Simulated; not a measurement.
# Au, Au63 defect cell, Au65 defect cell: relaxing cell and atoms, single point and relaxing the atoms, part 2 of 2

The task, for Au, Au63 defect cell, Au65 defect cell: 5 runs in a chain (relaxing cell and atoms, single point and relaxing the atoms).

DFT LDA, scalar-relativistic, plane waves, PAW. The steps go on from the part before.

## Step 5: Relaxing the atoms

It takes the final geometry of step 3: 1 atom is set at new places; Au added.

The input, input.yaml:

```yaml
crystal:
  lattice:
    - [0.0, 8.0966943474, 8.0966943474]
    - [8.0966943474, 0.0, 8.0966943474]
    - [8.0966943474, 8.0966943474, 0.0]
  atoms:
    - { symbol: Au, position: [-0.075, -0.075, 0.075] }
    - { symbol: Au, position: [0.0, 0.0, 0.25] }
    - { symbol: Au, position: [0.0, 0.0, 0.5] }
    - { symbol: Au, position: [0.0, 0.0, 0.75] }
    - { symbol: Au, position: [0.0, 0.25, 0.0] }
    - { symbol: Au, position: [0.0, 0.25, 0.25] }
    - { symbol: Au, position: [0.0, 0.25, 0.5] }
    - { symbol: Au, position: [0.0, 0.25, 0.75] }
    - { symbol: Au, position: [0.0, 0.5, 0.0] }
    - { symbol: Au, position: [0.0, 0.5, 0.25] }
    - { symbol: Au, position: [0.0, 0.5, 0.5] }
    - { symbol: Au, position: [0.0, 0.5, 0.75] }
    - { symbol: Au, position: [0.0, 0.75, 0.0] }
    - { symbol: Au, position: [0.0, 0.75, 0.25] }
    - { symbol: Au, position: [0.0, 0.75, 0.5] }
    - { symbol: Au, position: [0.0, 0.75, 0.75] }
    - { symbol: Au, position: [0.25, 0.0, 0.0] }
    - { symbol: Au, position: [0.25, 0.0, 0.25] }
    - { symbol: Au, position: [0.25, 0.0, 0.5] }
    - { symbol: Au, position: [0.25, 0.0, 0.75] }
    - { symbol: Au, position: [0.25, 0.25, 0.0] }
    - { symbol: Au, position: [0.25, 0.25, 0.25] }
    - { symbol: Au, position: [0.25, 0.25, 0.5] }
    - { symbol: Au, position: [0.25, 0.25, 0.75] }
    - { symbol: Au, position: [0.25, 0.5, 0.0] }
    - { symbol: Au, position: [0.25, 0.5, 0.25] }
    - { symbol: Au, position: [0.25, 0.5, 0.5] }
    - { symbol: Au, position: [0.25, 0.5, 0.75] }
    - { symbol: Au, position: [0.25, 0.75, 0.0] }
    - { symbol: Au, position: [0.25, 0.75, 0.25] }
    - { symbol: Au, position: [0.25, 0.75, 0.5] }
    - { symbol: Au, position: [0.25, 0.75, 0.75] }
    - { symbol: Au, position: [0.5, 0.0, 0.0] }
    - { symbol: Au, position: [0.5, 0.0, 0.25] }
    - { symbol: Au, position: [0.5, 0.0, 0.5] }
    - { symbol: Au, position: [0.5, 0.0, 0.75] }
    - { symbol: Au, position: [0.5, 0.25, 0.0] }
    - { symbol: Au, position: [0.5, 0.25, 0.25] }
    - { symbol: Au, position: [0.5, 0.25, 0.5] }
    - { symbol: Au, position: [0.5, 0.25, 0.75] }
    - { symbol: Au, position: [0.5, 0.5, 0.0] }
    - { symbol: Au, position: [0.5, 0.5, 0.25] }
    - { symbol: Au, position: [0.5, 0.5, 0.5] }
    - { symbol: Au, position: [0.5, 0.5, 0.75] }
    - { symbol: Au, position: [0.5, 0.75, 0.0] }
    - { symbol: Au, position: [0.5, 0.75, 0.25] }
    - { symbol: Au, position: [0.5, 0.75, 0.5] }
    - { symbol: Au, position: [0.5, 0.75, 0.75] }
    - { symbol: Au, position: [0.75, 0.0, 0.0] }
    - { symbol: Au, position: [0.75, 0.0, 0.25] }
    - { symbol: Au, position: [0.75, 0.0, 0.5] }
    - { symbol: Au, position: [0.75, 0.0, 0.75] }
    - { symbol: Au, position: [0.75, 0.25, 0.0] }
    - { symbol: Au, position: [0.75, 0.25, 0.25] }
    - { symbol: Au, position: [0.75, 0.25, 0.5] }
    - { symbol: Au, position: [0.75, 0.25, 0.75] }
    - { symbol: Au, position: [0.75, 0.5, 0.0] }
    - { symbol: Au, position: [0.75, 0.5, 0.25] }
    - { symbol: Au, position: [0.75, 0.5, 0.5] }
    - { symbol: Au, position: [0.75, 0.5, 0.75] }
    - { symbol: Au, position: [0.75, 0.75, 0.0] }
    - { symbol: Au, position: [0.75, 0.75, 0.25] }
    - { symbol: Au, position: [0.75, 0.75, 0.5] }
    - { symbol: Au, position: [0.75, 0.75, 0.75] }
    - { symbol: Au, position: [0.075, 0.075, -0.075] }
scf:
  occupations: { method: methfessel_paxton, width: 0.1 }
output:
  forces: true
  stress: false
  eigenvalues: true
hamiltonian:
  xc: lda
kpoints:
  mp_grid: { grid: [4, 4, 4] }
relax:
  f_tol: 0.02
  adjacent_minimum: "off"
  escape_saddle: false
```

The run is started by

```console
> dft run input.yaml --threads 8 --pin off --max-ram 24576MiB --backend cpu --events-out ev --progress --plain --runs-dir out
```

The log of the run (excerpt; [...] marks lines left out):

```text
Warning: RAYON_NUM_THREADS=8 ignored (pool sized by the plan → 8); use --threads N
[...]
Pseudopotentials: kind: paw
Pseudopotential: Au, paw, valence charge 19, recommended cutoff 420 eV (normal), Au.paw
Functional definition: SPW92
[...]
Crystal: 65 atoms, lattice volume = 1061.581 Å³
Basis set: ecut = 420 eV, 20827 PW (Γ)
Bands: 741, of which v1, the nominal top of the filled ones, is band 618 counted from 1 (617 counted from 0)
Symmetry: 16 space group operations
Space group: I4/mmm (ITA 139), of the structure as read, at distance tolerance 1.0e-4 Å
k-points: 13 of 64
[...]
SCF iter   1: F=—  HF=-836204.735912 eV  |F-HF|=—  |Δ(HF+E_count)|=         —  Δρ=8.10e-3  dr2=5.77e-1  ethr=1.77e-3  ⟨swp⟩=5.3  Hψ=32735  notcnv=0  defer=620
[...]
    - { symbol: Au, position: [0.7423720191792067, 0.25762798082079325, 0.25762798082079325] }
    - { symbol: Au, position: [0.7458390528398389, 0.254160947160161, 0.5] }
    - { symbol: Au, position: [0.7423720191792066, 0.2576279808207933, 0.7423720191792065] }
    - { symbol: Au, position: [0.7428012814418001, 0.5052838388387693, 0.0005077111028005676] }
    - { symbol: Au, position: [0.7512761875225369, 0.5042955120857888, 0.248723812477463] }
    - { symbol: Au, position: [0.7512761875225369, 0.5042955120857888, 0.4957044879142112] }
    - { symbol: Au, position: [0.7428012814418002, 0.5052838388387692, 0.7514071686166298] }
    - { symbol: Au, position: [0.7519232561804453, 0.7519232561804453, -0.0015264740946643318] }
    - { symbol: Au, position: [0.7550082426894666, 0.7550082426894666, 0.24499175731053324] }
    - { symbol: Au, position: [0.7519232561804453, 0.7519232561804453, 0.4976799617337738] }
    - { symbol: Au, position: [0.7499999999999999, 0.7499999999999999, 0.7499999999999999] }
    - { symbol: Au, position: [0.07495783321618837, 0.07495783321618837, -0.07495783321618837] }
```

Run time: 10 min. Hardware: 8 threads of Intel Xeon Platinum 8488C (Sapphire Rapids), shared host; peak memory 16 GiB.

Relaxation path:

```
step  E - E(step 1) (eV/cell)  largest force component (eV/Å)
   1                   0.0000                         13.6885
   2                 -10.7003                          5.5162
   3                 -12.7064                          0.3764
   4                 -12.7178                          0.0738
   5                 -12.7224                          0.0023
```

Step 1 is the start.

## Step 6: Relaxing the atoms

It takes the final geometry of step 3: Au added.

Edit input.yaml of step 5 so:

```diff
@@ -6,3 +6,3 @@
   atoms:
-    - { symbol: Au, position: [-0.075, -0.075, 0.075] }
+    - { symbol: Au, position: [0.0, 0.0, 0.0] }
     - { symbol: Au, position: [0.0, 0.0, 0.25] }
@@ -70,3 +70,3 @@
     - { symbol: Au, position: [0.75, 0.75, 0.75] }
-    - { symbol: Au, position: [0.075, 0.075, -0.075] }
+    - { symbol: Au, position: [-0.125, 0.125, 0.125] }
 scf:
```

The run is started by

```console
> dft run input.yaml --threads 8 --pin off --max-ram 24576MiB --backend cpu --events-out ev --progress --plain --runs-dir out
```

The log of the run (excerpt; [...] marks lines left out):

```text
Warning: RAYON_NUM_THREADS=8 ignored (pool sized by the plan → 8); use --threads N
[...]
Pseudopotentials: kind: paw
Pseudopotential: Au, paw, valence charge 19, recommended cutoff 420 eV (normal), Au.paw
Functional definition: SPW92
[...]
Crystal: 65 atoms, lattice volume = 1061.581 Å³
Basis set: ecut = 420 eV, 20827 PW (Γ)
Bands: 741, of which v1, the nominal top of the filled ones, is band 618 counted from 1 (617 counted from 0)
Symmetry: 48 space group operations
Space group: Fm-3m (ITA 225), of the structure as read, at distance tolerance 1.0e-4 Å
k-points: 8 of 64
[...]
SCF iter   1: F=—  HF=-836193.768298 eV  |F-HF|=—  |Δ(HF+E_count)|=         —  Δρ=8.84e-3  dr2=9.55e-1  ethr=1.77e-3  ⟨swp⟩=5.0  Hψ=20631  notcnv=0  defer=370
[...]
    - { symbol: Au, position: [0.7210799639182321, 0.2789200360817678, 0.2789200360817678] }
    - { symbol: Au, position: [0.7515347792987697, 0.24846522070123028, 0.5078718329559591] }
    - { symbol: Au, position: [0.7515347792987694, 0.2484652207012304, 0.7421281670440405] }
    - { symbol: Au, position: [0.7517407409975527, 0.4947777770073413, 0.0017407409975529475] }
    - { symbol: Au, position: [0.7515347792987697, 0.5078718329559591, 0.24846522070123023] }
    - { symbol: Au, position: [0.7486944489164, 0.5004351836945333, 0.5004351836945333] }
    - { symbol: Au, position: [0.7515347792987694, 0.5078718329559593, 0.7421281670440406] }
    - { symbol: Au, position: [0.7479286527197351, 0.7520713472802647, -0.0020713472802648125] }
    - { symbol: Au, position: [0.7515347792987694, 0.7421281670440407, 0.24846522070123045] }
    - { symbol: Au, position: [0.7515347792987694, 0.7421281670440407, 0.5078718329559594] }
    - { symbol: Au, position: [0.7479286527197351, 0.7520713472802647, 0.7520713472802646] }
    - { symbol: Au, position: [-0.12499999999999999, 0.12499999999999999, 0.12499999999999999] }
```

Run time: 6.1 min. Hardware: 8 threads of Intel Xeon Platinum 8488C (Sapphire Rapids), shared host; peak memory 15 GiB.

The steps of the relaxation:

```
step  E - E(step 1) (eV/cell)  largest force component (eV/Å)
   1                   0.0000                         23.7115
   2                 -17.7157                          8.2838
   3                 -22.2704                          3.5383
   4                 -23.8773                          0.0222
   5                 -23.8773                          0.0221
   6                 -23.8791                          0.0024
```

Step 1 is the start.

## Step 7: The runs side by side

What follows sums up all 2 parts.

```
step            system  set    k mesh  energy above the lowest (eV)  gap on the mesh (eV)     time
   2                Au    A  20×20×20                           n/a                  0.00    1.8 s
   3                Au    B     4×4×4                           n/a                  0.00     39 s
   4  Au63 defect cell    C     4×4×4                           n/a                  0.00  4.4 min
   5  Au65 defect cell    D     4×4×4                         0.128                  0.00   10 min
   6  Au65 defect cell    D     4×4×4                         0.000                  0.00  6.1 min
```

Energies compare only among runs of one formula, size, charge, level and basis; each such set counts from its lowest member. The letters name the sets, whose settings differ as the inputs show.

```
                           quantity                                                                      value
relaxed cell, step 2 (conventional)  a = 4.048 Å, b = 4.048 Å, c = 4.048 Å, α = 90.00°, β = 90.00°, γ = 90.00°
```

**Reading.** Measured lattice constant a of Au: 4.078 Å (298 K; quoted in “Mechanisms for carbon adsorption on Au(110)-(2*1): A work function analysis”, 2018, arxiv:1805.06931). This calculation gives 4.048 Å (-0.7 %). That is the cell relaxed with LDA, without thermal expansion or zero-point motion. The runs treat Au without spin-orbit coupling.
